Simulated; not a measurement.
# ClH3MoO4: a spread of methods and bases

Aim: run ClH3MoO4 under a spread of inputs, and see what each costs and gives.

Program: an electronic-structure code, Gaussian basis. Level of theory: the settings change from run to run. These are calculated values, not measurements.

**1. The molecule**

The geometry comes from an earlier relaxation with PBE0-D4 in a triple-zeta def2 set; it is a stationary point, not always the lowest conformer. Mo takes a core potential in def2 sets; no spin-orbit term is included.

SMILES `[O]=[Mo]([OH])([OH])([OH])[Cl]`, 9 atoms, charge 0, spin multiplicity 1.

Atoms are counted from 1 here; the program's logs count them from 0.

Bond lengths: O1–Mo2 1.670 Å, Mo2–O3 1.860 Å, Mo2–O4 1.864 Å, Mo2–O5 1.860 Å, Mo2–Cl6 2.418 Å, O3–H7 0.964 Å, O4–H8 0.968 Å, O5–H9 0.964 Å. Angles: O1–Mo2–O3 96.2°, O1–Mo2–O4 92.5°, O1–Mo2–O5 96.2°, O1–Mo2–Cl6 176.3°, O3–Mo2–O4 120.2°, O3–Mo2–O5 117.3°, O3–Mo2–Cl6 85.7°, O4–Mo2–O5 120.3°, O4–Mo2–Cl6 83.8°, O5–Mo2–Cl6 85.7°, Mo2–O3–H7 117.7°, Mo2–O4–H8 110.7°, Mo2–O5–H9 117.7°.

**2. rPW86-PBE/def2-mTZVP**

Options: charge +1, multiplicity 2, D3(BJ) dispersion, the search for lower states set to full.

Contents of in.yaml:

```yaml
crystal:
  periodic: [false, false, false]
  atoms:
    - {symbol: O, position_ang: [0.439150, -1.077768, 1.358186]}
    - {symbol: Mo, position_ang: [0.026312, -0.089610, 0.076786]}
    - {symbol: O, position_ang: [1.767150, 0.250775, -0.483829]}
    - {symbol: O, position_ang: [-0.977373, -1.430283, -0.741557]}
    - {symbol: O, position_ang: [-0.812936, 1.220233, 1.097281]}
    - {symbol: Cl, position_ang: [-0.654241, 1.224068, -1.836123]}
    - {symbol: H, position_ang: [2.486437, -0.137241, 0.026929]}
    - {symbol: H, position_ang: [-1.364877, -1.111758, -1.568881]}
    - {symbol: H, position_ang: [-0.821122, 1.105183, 2.054107]}
basis:
  gaussian: {orbitals: def2-mTZVP}
total_charge: 1
magnetization: {spin_polarized: true, initial_magnetization: 1}
hamiltonian: {xc: {name: rPW86-PBE}, dispersion: d3bj}
scf: {lower_state_search: full}
output: {forces: true}
```

On the command line:

```sh
dft run in.yaml --threads 4 --pin off --events-out ev --progress --plain --max-ram 11315MiB
```

The program printed, shortened:

```text
Functional definition: rPW86-PBE
  name "rPW86-PBE"
  cite "Murray, Lee & Langreth, J. Chem. Theory Comput. 5, 2754 (2009) doi:10.1021/ct900365q"
  cite "Perdew, Burke & Ernzerhof, Phys. Rev. Lett. 77, 3865 (1996) doi:10.1103/PhysRevLett.77.3865"
  parent pbe
[...]
1264 factors; their error is unknown
[...]
mean field -22642.40686517 eV, -832.0931047205 hartree, gradient 9.3e-6 eV, S^2 0.753725; 18 other end points of the search recorded, 0 dependent functions left out
[...]
reference -22642.40701344 eV, -832.0931101692 hartree; 33, 32 occupied and 127, 128 virtual orbitals, 1264 factors
Total energy: -22642.66029363 eV, -832.1024180447 hartree
Atom 0 at     0.439150    -1.077768     1.358186 Å, force     0.344908    -1.037979     1.199945 eV/Å
Atom 1 at     0.026312    -0.089610     0.076786 Å, force     1.435668    -0.346142     2.544165 eV/Å
Atom 2 at     1.767150     0.250775    -0.483829 Å, force     0.136460     0.646252    -1.031269 eV/Å
Atom 3 at    -0.977373    -1.430283    -0.741557 Å, force    -0.688441    -0.420324    -0.864764 eV/Å
Atom 4 at    -0.812936     1.220233     1.097281 Å, force    -0.560607     0.909438    -0.605283 eV/Å
Atom 5 at    -0.654241     1.224068    -1.836123 Å, force    -0.631383     0.967720    -1.620387 eV/Å
Atom 6 at     2.486437    -0.137241     0.026929 Å, force     0.887707    -0.242969     0.417711 eV/Å
Atom 7 at    -1.364877    -1.111758    -1.568881 Å, force    -0.859683    -0.591986    -1.042390 eV/Å
Atom 8 at    -0.821122     1.105183     2.054107 Å, force    -0.064628     0.115991     1.002271 eV/Å
Dipole moment:     0.048777     0.049807     0.048290 e Å
```

Run time: 49 s. Hardware: 4 threads of Intel Xeon 6975P-C, shared host; peak memory 0.67 GiB.

Largest force 2.942 eV/Å, ⟨S²⟩ 0.754.

**3. BHLYP/ANO-RCC-VTZP**

Set apart from the defaults: atoms shaken by 0.08 Å, finite nuclei.

Contents of in.yaml:

```yaml
crystal:
  periodic: [false, false, false]
  atoms:
    - {symbol: O, position_ang: [0.345229, -1.064644, 1.317770]}
    - {symbol: Mo, position_ang: [0.087657, 0.040977, 0.185770]}
    - {symbol: O, position_ang: [1.804701, 0.414969, -0.427273]}
    - {symbol: O, position_ang: [-1.053709, -1.497014, -0.756561]}
    - {symbol: O, position_ang: [-0.767452, 1.174149, 1.131045]}
    - {symbol: Cl, position_ang: [-0.625158, 1.144673, -1.653409]}
    - {symbol: H, position_ang: [2.546084, -0.093989, 0.010689]}
    - {symbol: H, position_ang: [-1.333839, -1.157109, -1.573175]}
    - {symbol: H, position_ang: [-0.754581, 1.160001, 1.969275]}
basis:
  gaussian: {orbitals: ANO-RCC-VTZP, nuclear_model: gaussian}
hamiltonian: {xc: {name: BHLYP}}
```

The command is unchanged.

The program printed:

```text
Functional definition: BHLYP
  name "BHLYP"
  cite "Becke, J. Chem. Phys. 98, 1372 (1993) doi:10.1063/1.464304"
  cite "Becke, Phys. Rev. A 38, 3098 (1988) doi:10.1103/PhysRevA.38.3098"
  cite "Lee, Yang & Parr, Phys. Rev. B 37, 785 (1988) doi:10.1103/PhysRevB.37.785"
  parameter a = 0.5
  exchange = (1 - a)*b88_x + a*exact_x
  correlation = lyp_c
2404 factors; their error is unknown
mean field evaluation 1: about -130946.3822 eV, gradient 1.1e2 eV
mean field evaluation 2: about -130784.6061 eV, gradient 3.4e2 eV
mean field evaluation 4: about -130964.7602 eV, gradient 2.5e1 eV
mean field evaluation 8: about -130965.7585 eV, gradient 3.3e-1 eV
mean field evaluation 16: about -130966.4392 eV, gradient 4.4e-4 eV
mean field -130966.43918555 eV, -4812.9278678282 hartree, gradient 6.9e-5 eV, S^2 0.000000; 0 other end points of the search recorded, 0 dependent functions left out
reference -130966.43940342 eV, -4812.9278758348 hartree; 47, 47 occupied and 217, 217 virtual orbitals, 2404 factors
Total energy: -130966.43940342 eV, -4812.9278758348 hartree
Relativity: scalar
```

Run time: 6.5 s. Hardware: 4 threads of Intel Xeon 6975P-C, shared host; peak memory 1.1 GiB.

**4. SPW92/def2-TZVPD**

This run has multiplicity 3, high accuracy.

Contents of in.yaml:

```yaml
crystal:
  periodic: [false, false, false]
  atoms:
    - {symbol: O, position_ang: [0.439150, -1.077768, 1.358186]}
    - {symbol: Mo, position_ang: [0.026312, -0.089610, 0.076786]}
    - {symbol: O, position_ang: [1.767150, 0.250775, -0.483829]}
    - {symbol: O, position_ang: [-0.977373, -1.430283, -0.741557]}
    - {symbol: O, position_ang: [-0.812936, 1.220233, 1.097281]}
    - {symbol: Cl, position_ang: [-0.654241, 1.224068, -1.836123]}
    - {symbol: H, position_ang: [2.486437, -0.137241, 0.026929]}
    - {symbol: H, position_ang: [-1.364877, -1.111758, -1.568881]}
    - {symbol: H, position_ang: [-0.821122, 1.105183, 2.054107]}
basis:
  gaussian: {orbitals: def2-TZVPD}
magnetization: {spin_polarized: true, initial_magnetization: 2}
hamiltonian: {xc: {name: SPW92}}
accuracy: high
output: {forces: true}
```

The command is unchanged.

The program printed, shortened:

```text
Functional definition: SPW92
  name "SPW92"
  cite "Dirac, Proc. Camb. Phil. Soc. 26, 376 (1930) doi:10.1017/S0305004100016108"
  cite "Slater, Phys. Rev. 81, 385 (1951) doi:10.1103/PhysRev.81.385"
  cite "Perdew & Wang, Phys. Rev. B 45, 13244 (1992) doi:10.1103/PhysRevB.45.13244"
[...]
4561 factors; integrals over basis functions are off by at most 6.4e-9 eV
[...]
mean field -22520.08153203 eV, -827.5977316426 hartree, gradient 1.4e-8 eV, S^2 2.002459; 10 other end points of the search recorded, 0 dependent functions left out
[...]
reference -22520.08153757 eV, -827.5977318462 hartree; 34, 32 occupied and 239, 241 virtual orbitals, 4561 factors
Total energy: -22520.08153757 eV, -827.5977318462 hartree
Atom 0 at     0.439150    -1.077768     1.358186 Å, force     1.094848    -2.347893     3.241751 eV/Å
Atom 1 at     0.026312    -0.089610     0.076786 Å, force     0.053522     2.318086    -1.384596 eV/Å
Atom 2 at     1.767150     0.250775    -0.483829 Å, force    -0.033498     0.409166    -0.547139 eV/Å
Atom 3 at    -0.977373    -1.430283    -0.741557 Å, force    -0.164611    -0.143713    -0.165303 eV/Å
Atom 4 at    -0.812936     1.220233     1.097281 Å, force    -0.236121     0.493387    -0.434824 eV/Å
Atom 5 at    -0.654241     1.224068    -1.836123 Å, force    -0.396237    -0.049678    -0.609818 eV/Å
Atom 6 at     2.486437    -0.137241     0.026929 Å, force     0.510604    -0.392908     0.291861 eV/Å
Atom 7 at    -1.364877    -1.111758    -1.568881 Å, force    -0.706883    -0.123934    -1.083104 eV/Å
Atom 8 at    -0.821122     1.105183     2.054107 Å, force    -0.121622    -0.162513     0.691174 eV/Å
Dipole moment:     0.074791    -0.015575     0.128840 e Å
```

It took 35 s on 4 threads of Intel Xeon 6975P-C, shared host; peak memory 2.5 GiB.

Largest force 4.150 eV/Å, dipole 0.72 D, ⟨S²⟩ 2.002.

**5. PBE/def2-TZVPP**

Options: coordinates scaled by 0.96, a grid of angular degree 47, high accuracy.

Contents of in.yaml:

```yaml
crystal:
  periodic: [false, false, false]
  atoms:
    - {symbol: O, position_ang: [0.421584, -1.034657, 1.303858]}
    - {symbol: Mo, position_ang: [0.025260, -0.086025, 0.073715]}
    - {symbol: O, position_ang: [1.696464, 0.240744, -0.464475]}
    - {symbol: O, position_ang: [-0.938278, -1.373072, -0.711894]}
    - {symbol: O, position_ang: [-0.780419, 1.171424, 1.053389]}
    - {symbol: Cl, position_ang: [-0.628072, 1.175105, -1.762679]}
    - {symbol: H, position_ang: [2.386980, -0.131751, 0.025852]}
    - {symbol: H, position_ang: [-1.310282, -1.067287, -1.506125]}
    - {symbol: H, position_ang: [-0.788278, 1.060975, 1.971943]}
basis:
  gaussian: {orbitals: def2-TZVPP, final_grid: {core_spheres: 20, valence_spheres: 16, degree: 47}}
hamiltonian: {xc: {name: PBE}}
accuracy: high
```

Launched as before.

The program printed:

```text
Functional definition: PBE
  name "PBE"
  cite "Perdew, Burke & Ernzerhof, Phys. Rev. Lett. 77, 3865 (1996) doi:10.1103/PhysRevLett.77.3865"
  parent pbe
  parameter kappa = 0.804
  parameter beta = 0.06672455060314922
  exchange = pbe_x(kappa = kappa, mu = beta*pi^2/3)
  correlation = pbe_c(beta = beta)
4675 factors; integrals over basis functions are off by at most 3.6e-8 eV
mean field evaluation 1: about -22587.2681 eV, gradient 1.3e2 eV
mean field evaluation 2: about -22349.1973 eV, gradient 3.7e2 eV
mean field evaluation 4: about -22605.6213 eV, gradient 6.2e1 eV
mean field evaluation 8: about -22611.8792 eV, gradient 2.3e0 eV
mean field evaluation 16: about -22611.8856 eV, gradient 6.4e-4 eV
mean field -22611.88556243 eV, -830.9714675328 hartree, gradient 4.7e-8 eV, S^2 0.000000; 0 other end points of the search recorded, 0 dependent functions left out
reference -22611.88556932 eV, -830.9714677861 hartree; 33, 33 occupied and 231, 231 virtual orbitals, 4675 factors
Total energy: -22611.88556932 eV, -830.9714677861 hartree
```

Run time: 9 s. Hardware: 4 threads of Intel Xeon 6975P-C, shared host; peak memory 1.9 GiB.

**6. SPW92/def2-TZVPD**

This run has relativity set to none.

Contents of in.yaml:

```yaml
crystal:
  periodic: [false, false, false]
  atoms:
    - {symbol: O, position_ang: [0.439150, -1.077768, 1.358186]}
    - {symbol: Mo, position_ang: [0.026312, -0.089610, 0.076786]}
    - {symbol: O, position_ang: [1.767150, 0.250775, -0.483829]}
    - {symbol: O, position_ang: [-0.977373, -1.430283, -0.741557]}
    - {symbol: O, position_ang: [-0.812936, 1.220233, 1.097281]}
    - {symbol: Cl, position_ang: [-0.654241, 1.224068, -1.836123]}
    - {symbol: H, position_ang: [2.486437, -0.137241, 0.026929]}
    - {symbol: H, position_ang: [-1.364877, -1.111758, -1.568881]}
    - {symbol: H, position_ang: [-0.821122, 1.105183, 2.054107]}
basis:
  gaussian: {orbitals: def2-TZVPD}
hamiltonian: {xc: {name: SPW92}, pseudopotentials: {relativity: none}}
output: {forces: true}
```

Same command.

The program printed, shortened:

```text
Functional definition: SPW92
  name "SPW92"
  cite "Dirac, Proc. Camb. Phil. Soc. 26, 376 (1930) doi:10.1017/S0305004100016108"
  cite "Slater, Phys. Rev. 81, 385 (1951) doi:10.1103/PhysRev.81.385"
  cite "Perdew & Wang, Phys. Rev. B 45, 13244 (1992) doi:10.1103/PhysRevB.45.13244"
[...]
1477 factors; their error is unknown
[...]
mean field -22523.89448224 eV, -827.7378549783 hartree, gradient 3.8e-5 eV, S^2 0.000000; 0 other end points of the search recorded, 0 dependent functions left out
[...]
reference -22523.89455711 eV, -827.7378577299 hartree; 33, 33 occupied and 240, 240 virtual orbitals, 1477 factors
Total energy: -22523.89455711 eV, -827.7378577299 hartree
Atom 0 at     0.439150    -1.077768     1.358186 Å, force     0.237657    -0.562748     0.733739 eV/Å
Atom 1 at     0.026312    -0.089610     0.076786 Å, force    -0.302398     0.658182    -0.897069 eV/Å
Atom 2 at     1.767150     0.250775    -0.483829 Å, force    -0.451749     0.303813    -0.401535 eV/Å
Atom 3 at    -0.977373    -1.430283    -0.741557 Å, force     0.245069    -0.317033     0.594585 eV/Å
Atom 4 at    -0.812936     1.220233     1.097281 Å, force    -0.030267     0.145193    -0.660447 eV/Å
Atom 5 at    -0.654241     1.224068    -1.836123 Å, force     0.054495    -0.154884     0.183308 eV/Å
Atom 6 at     2.486437    -0.137241     0.026929 Å, force     0.533483    -0.282819     0.374677 eV/Å
Atom 7 at    -1.364877    -1.111758    -1.568881 Å, force    -0.279272     0.290389    -0.633481 eV/Å
Atom 8 at    -0.821122     1.105183     2.054107 Å, force    -0.007018    -0.080093     0.706223 eV/Å
Dipole moment:     0.256507    -0.191735     0.533763 e Å
```

Wall time 1.9 s (4 threads of Intel Xeon 6975P-C, shared host).

Largest force 1.153 eV/Å, dipole 2.99 D.

[end of part 1 of 2]
